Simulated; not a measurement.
# GaBr (quintet): correlated methods under varied settings, part 2 of 2

Gaussian basis; the settings change from run to run.

## 8. MRCISD+Q(relaxed)(8,6)/STO-3G

The input, in.yaml:

```yaml
crystal:
  periodic: [false, false, false]
  atoms:
    - {symbol: Ga, position_ang: [0.000000, 0.000000, 0.000000]}
    - {symbol: Br, position_ang: [0.000000, 0.000000, 2.415800]}
basis:
  gaussian: {orbitals: STO-3G, fitting: {mean_field: def2-universal-jkfit}, point_charges: [{charge: -1.00, position_ang: [3.879, -0.660, 0.181]}]}
magnetization: {spin_polarized: false, initial_magnetization: 4}
correlation: {method: fic_mrcisd_q_relaxed, electrons: all, active_space: {window: {electrons: 8, orbitals: 6}, states: [{multiplicity: 5, weights: [0.5, 1, 0.5]}]}}
```

Launch:

```console
$ dft run in.yaml --threads 1 --pin off --events-out ev --progress --plain --max-ram 2393MiB
```

Standard output:

```text
Functional definition: HF
  name "HF"
  cite "Fock, Z. Phys. 61, 126 (1930) doi:10.1007/BF01340294"
  parent pbe
  exchange = exact_x
  correlation = 0
532 factors; integrals over basis functions are off by at most 1.8e-2 eV
mean field evaluation 1: about -120957.0212 eV, gradient 3.2e1 eV
mean field evaluation 2: about -120941.5549 eV, gradient 4.5e1 eV
mean field evaluation 4: about -120961.2688 eV, gradient 1.2e1 eV
mean field evaluation 8: about -120971.2603 eV, gradient 1.0e1 eV
mean field evaluation 16: about -120972.1396 eV, gradient 6.0e-3 eV
mean field evaluation 32: about -120972.1396 eV, gradient 3.5e-3 eV
mean field evaluation 64: about -120972.1397 eV, gradient 3.4e-3 eV
mean field evaluation 96: about -120970.2071 eV, gradient 3.6e-1 eV
mean field evaluation 128: about -120972.1398 eV, gradient 2.8e-3 eV
mean field -120972.13980435 eV, -4445.6441399485 hartree, gradient 1.4e-6 eV, S^2 6.000000; 14 other end points of the search recorded, 0 dependent functions left out
[... 1 line left out ...]
state -120972.13952769 eV, -4445.6441297815 hartree
state -120972.13898031 eV, -4445.6441096656 hartree
state -120971.96254496 eV, -4445.6376257859 hartree
contracted CI cycle   1: correlation 0.00000000 eV, 0.0000000000 hartree, residual 3.86e0 eV
contracted CI cycle   2: correlation -0.49424158 eV, -0.0181630429 hartree, residual 1.30e0 eV
contracted CI cycle   3: correlation -0.54444442 eV, -0.0200079635 hartree, residual 4.08e-1 eV
contracted CI cycle   4: correlation -0.54750070 eV, -0.0201202797 hartree, residual 1.64e-1 eV
contracted CI cycle   5: correlation -0.54822136 eV, -0.0201467634 hartree, residual 1.04e-1 eV
contracted CI cycle   6: correlation -0.54857255 eV, -0.0201596692 hartree, residual 5.35e-2 eV
contracted CI cycle   7: correlation -0.54866191 eV, -0.0201629533 hartree, residual 3.26e-2 eV
contracted CI cycle   8: correlation -0.54868617 eV, -0.0201638449 hartree, residual 1.73e-2 eV
contracted CI cycle   9: correlation -0.54869395 eV, -0.0201641308 hartree, residual 1.10e-2 eV
contracted CI cycle  10: correlation -0.54869637 eV, -0.0201642195 hartree, residual 5.78e-3 eV
contracted CI cycle  11: correlation -0.54869725 eV, -0.0201642520 hartree, residual 4.24e-3 eV
contracted CI cycle  12: correlation -0.54869777 eV, -0.0201642711 hartree, residual 3.06e-3 eV
state -120972.13952769 eV, -4445.6441297815 hartree; corrected -120972.70625282 eV, -4445.6649565456 hartree
contracted CI cycle   1: correlation -0.00000000 eV, -0.0000000000 hartree, residual 3.86e0 eV
contracted CI cycle   2: correlation -0.49431853 eV, -0.0181658710 hartree, residual 1.30e0 eV
contracted CI cycle   3: correlation -0.54447333 eV, -0.0200090260 hartree, residual 4.08e-1 eV
contracted CI cycle   4: correlation -0.54751158 eV, -0.0201206794 hartree, residual 1.65e-1 eV
contracted CI cycle   5: correlation -0.54823256 eV, -0.0201471748 hartree, residual 1.08e-1 eV
contracted CI cycle   6: correlation -0.54860072 eV, -0.0201607046 hartree, residual 6.72e-2 eV
contracted CI cycle   7: correlation -0.54870295 eV, -0.0201644616 hartree, residual 4.45e-2 eV
contracted CI cycle   8: correlation -0.54874128 eV, -0.0201658699 hartree, residual 2.40e-2 eV
contracted CI cycle   9: correlation -0.54875398 eV, -0.0201663367 hartree, residual 1.50e-2 eV
contracted CI cycle  10: correlation -0.54875865 eV, -0.0201665084 hartree, residual 7.48e-3 eV
contracted CI cycle  11: correlation -0.54875994 eV, -0.0201665557 hartree, residual 4.72e-3 eV
contracted CI cycle  12: correlation -0.54876067 eV, -0.0201665827 hartree, residual 3.44e-3 eV
state -120972.13898031 eV, -4445.6441096656 hartree; corrected -120972.70577510 eV, -4445.6649389899 hartree
contracted CI cycle   1: correlation 0.00000000 eV, 0.0000000000 hartree, residual 3.99e0 eV
contracted CI cycle   2: correlation -0.50157542 eV, -0.0184325566 hartree, residual 1.35e0 eV
contracted CI cycle   3: correlation -0.55183926 eV, -0.0202797187 hartree, residual 4.10e-1 eV
[... 162 lines left out ...]
contracted CI cycle   4: correlation -1.03555949 eV, -0.0380561095 hartree, residual 2.18e-1 eV
contracted CI cycle   5: correlation -1.04341230 eV, -0.0383446947 hartree, residual 7.98e-1 eV
contracted CI cycle   6: correlation -1.04633399 eV, -0.0384520648 hartree, residual 2.07e0 eV
contracted CI cycle   7: correlation -1.04063573 eV, -0.0382426579 hartree, residual 1.65e-1 eV
contracted CI cycle   8: correlation -1.04147979 eV, -0.0382736763 hartree, residual 8.60e-2 eV
contracted CI cycle   9: correlation -1.04177393 eV, -0.0382844858 hartree, residual 5.50e-2 eV
contracted CI cycle  10: correlation -1.04173783 eV, -0.0382831591 hartree, residual 9.89e-2 eV
contracted CI cycle  11: correlation -1.04189090 eV, -0.0382887844 hartree, residual 6.39e-2 eV
contracted CI cycle  12: correlation -1.04196927 eV, -0.0382916645 hartree, residual 2.87e-2 eV
contracted CI cycle  13: correlation -1.04201351 eV, -0.0382932903 hartree, residual 3.92e-2 eV
contracted CI cycle  14: correlation -1.04206728 eV, -0.0382952662 hartree, residual 4.18e-2 eV
contracted CI cycle  15: correlation -1.04205223 eV, -0.0382947130 hartree, residual 5.59e-2 eV
contracted CI cycle  16: correlation -1.03887298 eV, -0.0381778777 hartree, residual 8.71e-1 eV
contracted CI cycle  17: correlation -1.04159519 eV, -0.0382779171 hartree, residual 5.98e-2 eV
contracted CI cycle  18: correlation -1.04171451 eV, -0.0382823020 hartree, residual 5.73e-2 eV
contracted CI cycle  19: correlation -1.04173534 eV, -0.0382830675 hartree, residual 3.58e-2 eV
contracted CI cycle  20: correlation -1.04173444 eV, -0.0382830346 hartree, residual 2.97e-2 eV
contracted CI cycle  21: correlation -1.04179093 eV, -0.0382851105 hartree, residual 3.21e-2 eV
contracted CI cycle  22: correlation -1.04183760 eV, -0.0382868257 hartree, residual 3.16e-2 eV
contracted CI cycle  23: correlation -1.04190925 eV, -0.0382894588 hartree, residual 7.28e-2 eV
contracted CI cycle  24: correlation -1.04192495 eV, -0.0382900357 hartree, residual 5.77e-2 eV
contracted CI cycle  25: correlation -1.04190580 eV, -0.0382893320 hartree, residual 1.75e-2 eV
contracted CI cycle  26: correlation -1.04191733 eV, -0.0382897558 hartree, residual 1.93e-2 eV
contracted CI cycle  27: correlation -1.04193348 eV, -0.0382903490 hartree, residual 1.70e-2 eV
contracted CI cycle  28: correlation -1.04194011 eV, -0.0382905927 hartree, residual 1.20e-2 eV
contracted CI cycle  29: correlation -1.04196088 eV, -0.0382913559 hartree, residual 4.35e-2 eV
contracted CI cycle  30: correlation -1.04194731 eV, -0.0382908573 hartree, residual 7.68e-3 eV
contracted CI cycle  31: correlation -1.04194928 eV, -0.0382909299 hartree, residual 7.91e-3 eV
contracted CI cycle  32: correlation -1.04195179 eV, -0.0382910221 hartree, residual 7.31e-3 eV
contracted CI cycle  33: correlation -1.04195323 eV, -0.0382910751 hartree, residual 7.39e-3 eV
contracted CI cycle  34: correlation -1.04194926 eV, -0.0382909291 hartree, residual 1.62e-2 eV
contracted CI cycle  35: correlation -1.04196651 eV, -0.0382915631 hartree, residual 2.36e-2 eV
contracted CI cycle  36: correlation -1.04138281 eV, -0.0382701123 hartree, residual 7.61e-1 eV
contracted CI cycle  37: correlation -1.04193698 eV, -0.0382904778 hartree, residual 1.69e-2 eV
contracted CI cycle  38: correlation -1.04194012 eV, -0.0382905932 hartree, residual 8.71e-3 eV
contracted CI cycle  39: correlation -1.04193009 eV, -0.0382902244 hartree, residual 5.07e-2 eV
contracted CI cycle  40: correlation -1.04194401 eV, -0.0382907362 hartree, residual 4.81e-3 eV
contracted CI cycle  41: correlation -1.04194461 eV, -0.0382907580 hartree, residual 2.83e-3 eV
contracted CI cycle  42: correlation -1.04194487 eV, -0.0382907679 hartree, residual 1.92e-3 eV
state -120969.93720338 eV, -4445.5631958558 hartree; corrected -120971.04940469 eV, -4445.6040685002 hartree
state -120972.13952769 eV, -4445.6441297815 hartree; corrected -120972.70625282 eV, -4445.6649565456 hartree
state -120972.13898031 eV, -4445.6441096656 hartree; corrected -120972.70577510 eV, -4445.6649389899 hartree
state -120971.96254496 eV, -4445.6376257859 hartree; corrected -120972.53604480 eV, -4445.6587015165 hartree
1 active orbitals were swapped for others, from the solution at -120970.78109183 eV, -4445.5942081842 hartree to that at -120971.43314967 eV, -4445.6181708679 hartree; typed "places" are swapped only where nearly empty or full, and so, without "given_window_search", are "orbital_numbers", "shells" and a window whose orbitals a file names under [Active]
1 active orbitals were swapped for others, from the solution at -120971.43314967 eV, -4445.6181708679 hartree to that at -120972.09500832 eV, -4445.6424937247 hartree; typed "places" are swapped only where nearly empty or full, and so, without "given_window_search", are "orbital_numbers", "shells" and a window whose orbitals a file names under [Active]
Total energy: -120972.66346196 eV, -4445.6633840105 hartree
```

Run time: 50 s. Hardware: 1 thread of Arm Neoverse N1, shared host.

From the report: 15 determinants; active occupations (of the averaged states) 1.75, 1.75, 1.50, 1.00, 1.00, 1.00.

## 9. CCSD(T) on ROHF/STO-3G

The input, in.yaml:

```yaml
crystal:
  periodic: [false, false, false]
  atoms:
    - {symbol: Ga, position_ang: [0.000000, 0.000000, 0.000000]}
    - {symbol: Br, position_ang: [0.000000, 0.000000, 2.415800]}
basis:
  gaussian: {orbitals: STO-3G}
magnetization: {spin_polarized: false, initial_magnetization: 4}
correlation: {method: ccsd_t, electrons: all}
accuracy: high
```

Same command.

Standard output (excerpt; [...] marks lines left out):

```text
Functional definition: HF
  name "HF"
  cite "Fock, Z. Phys. 61, 126 (1930) doi:10.1007/BF01340294"
  parent pbe
[...]
438 factors; integrals over basis functions are off by at most 8.0e-9 eV
[...]
mean field -120972.08071280 eV, -4445.6419683740 hartree, gradient 2.5e-8 eV, S^2 6.000000; 28 other end points of the search recorded, 0 dependent functions left out
[...]
determinant -120972.08071280 eV, -4445.6419683740 hartree, with singles and doubles -120972.64932746 eV, -4445.6628645775 hartree
determinant -120971.90562168 eV, -4445.6355338941 hartree, with singles and doubles -120972.47817381 eV, -4445.6565747967 hartree
determinant -120971.83179142 eV, -4445.6328206819 hartree, with singles and doubles -120972.40144819 eV, -4445.6537551820 hartree
determinant -120970.62559181 eV, -4445.5884936641 hartree, with singles and doubles -120971.02672224 eV, -4445.6032349355 hartree
[...]
determinant -120970.34205578 eV, -4445.5780739072 hartree, with singles and doubles -120970.75790360 eV, -4445.5933560324 hartree
determinant -120970.28402017 eV, -4445.5759411377 hartree, with singles and doubles -120970.69695835 eV, -4445.5911163359 hartree
determinant -120972.08071280 eV, -4445.6419683740 hartree, with singles and doubles -120972.65030337 eV, -4445.6629004415 hartree
determinant -120971.90562168 eV, -4445.6355338941 hartree, with singles and doubles -120972.47928285 eV, -4445.6566155533 hartree
determinant -120971.83179142 eV, -4445.6328206819 hartree, with singles and doubles -120972.40167628 eV, -4445.6537635645 hartree
[...]
reference -120972.08071280 eV, -4445.6419683740 hartree; 35, 31 occupied and 1, 5 virtual orbitals, 438 factors
second order -0.36047998 eV of doubles, -0.00062127 eV of singles
cycle   1  -0.56959244 eV  change   -1.9e-6 eV  update   3.6e-6
[...]
cycle  17  -0.56959313 eV  change    3.9e-9 eV  update   4.3e-9
perturbative correction -0.00982006 eV, -0.0003608806 hartree
Total energy: -120972.66012599 eV, -4445.6632614160 hartree
```

It took 50 s on 1 thread of Arm Neoverse N1, shared host.

From the report: correlation -0.5794 eV; T1 0.005; largest double amplitude 0.11.

## 10. BCCD(T) on UHF/def2-SVPD

The input, in.yaml:

```yaml
crystal:
  periodic: [false, false, false]
  atoms:
    - {symbol: Ga, position_ang: [0.000000, 0.000000, 0.000000]}
    - {symbol: Br, position_ang: [0.000000, 0.000000, 2.415800]}
basis:
  gaussian: {orbitals: def2-SVPD}
magnetization: {spin_polarized: true, initial_magnetization: 4}
correlation: {method: bccd_t, electrons: outside_noble_gas}
```

Launched as before.

Standard output (excerpt; [...] marks lines left out):

```text
Functional definition: HF
  name "HF"
  cite "Fock, Z. Phys. 61, 126 (1930) doi:10.1007/BF01340294"
  parent pbe
[...]
751 factors; integrals over basis functions are off by at most 4.1e-4 eV
[...]
mean field -122313.57254746 eV, -4494.9408840019 hartree, gradient 1.4e-6 eV, S^2 6.009814; 8 other end points of the search recorded, 0 dependent functions left out
determinant -122313.57254746 eV, -4494.9408840019 hartree, with singles and doubles -122317.38978626 eV, -4495.0811649405 hartree
determinant -122312.14784030 eV, -4494.8885269796 hartree, with singles and doubles -122315.92243588 eV, -4495.0272408086 hartree
determinant -122311.57248469 eV, -4494.8673830508 hartree, with singles and doubles -122315.52334087 eV, -4495.0125743374 hartree
determinant -122311.38749726 eV, -4494.8605848883 hartree, with singles and doubles -122315.36721030 eV, -4495.0068366448 hartree
28 core orbitals not correlated: weight in the atoms' cores, before any rotation towards them, 0.949 or more for the frozen orbitals, at most 0.050 for the correlated occupied ones
reference -122313.57254746 eV, -4494.9408840019 hartree; 7, 3 occupied and 44, 48 virtual orbitals, 751 factors
second order -3.27662811 eV of doubles, -0.00000000 eV of singles
cycle   1  -3.82259293 eV  change   -1.6e-1 eV  update   1.7e-2
[...]
cycle   9  -3.83361938 eV  change   -2.1e-6 eV  update   6.6e-6
perturbative correction -0.09234877 eV, -0.0033937547 hartree
Total energy: -122317.49851561 eV, -4495.0851606704 hartree
```

Wall time 32 s (1 thread of Arm Neoverse N1, shared host); peak memory 0.25 GiB.

From the report: ⟨S²⟩ of the determinant 6.010 (pure quintet: 6.00); correlation -3.9260 eV; largest double amplitude 0.04.

## 11. All runs side by side

```
                                                                        level         correlated  functions   energy (eV)   time
                                                               HF/aug-cc-pVDZ                            72  -122327.0780   11 s
                                                                   HF/cc-pVDZ                            54  -122326.9812  3.4 s
                                                                   CISD/6-31G  outside noble gas         58  -122311.0292    9 s
                                               CCSD/STO-3G (on PBE0 orbitals)            valence         36  -120972.5670   36 s
                                                      CCSDT(Q)/B on UHF/6-31G  outside noble gas         58  -122311.0969   13 s
                                                          CCSD on ROHF/STO-3G  outside noble gas         36  -120972.5906   23 s
MRCISD+Q(relaxed)(8,6)/STO-3G (mean of several states, beside a point charge)                all         36  -120972.6635   50 s
                                                       CCSD(T) on ROHF/STO-3G                all         36  -120972.6601   50 s
                                                     BCCD(T) on UHF/def2-SVPD  outside noble gas         79  -122317.4985   32 s
```

## 12. Summary of results

What follows sums up all 2 parts.

| quantity | value |
| --- | --- |
| runs | 9 |
| quickest | HF/cc-pVDZ, 3.4 s |
| slowest | CCSD(T) on ROHF/STO-3G, 50 s |

Total energies in different bases, with other cores or another treatment of relativity can't be set against each other. CCSD(T) on ROHF/STO-3G took 15 times as long as HF/cc-pVDZ; the jobs differ in more than the method.
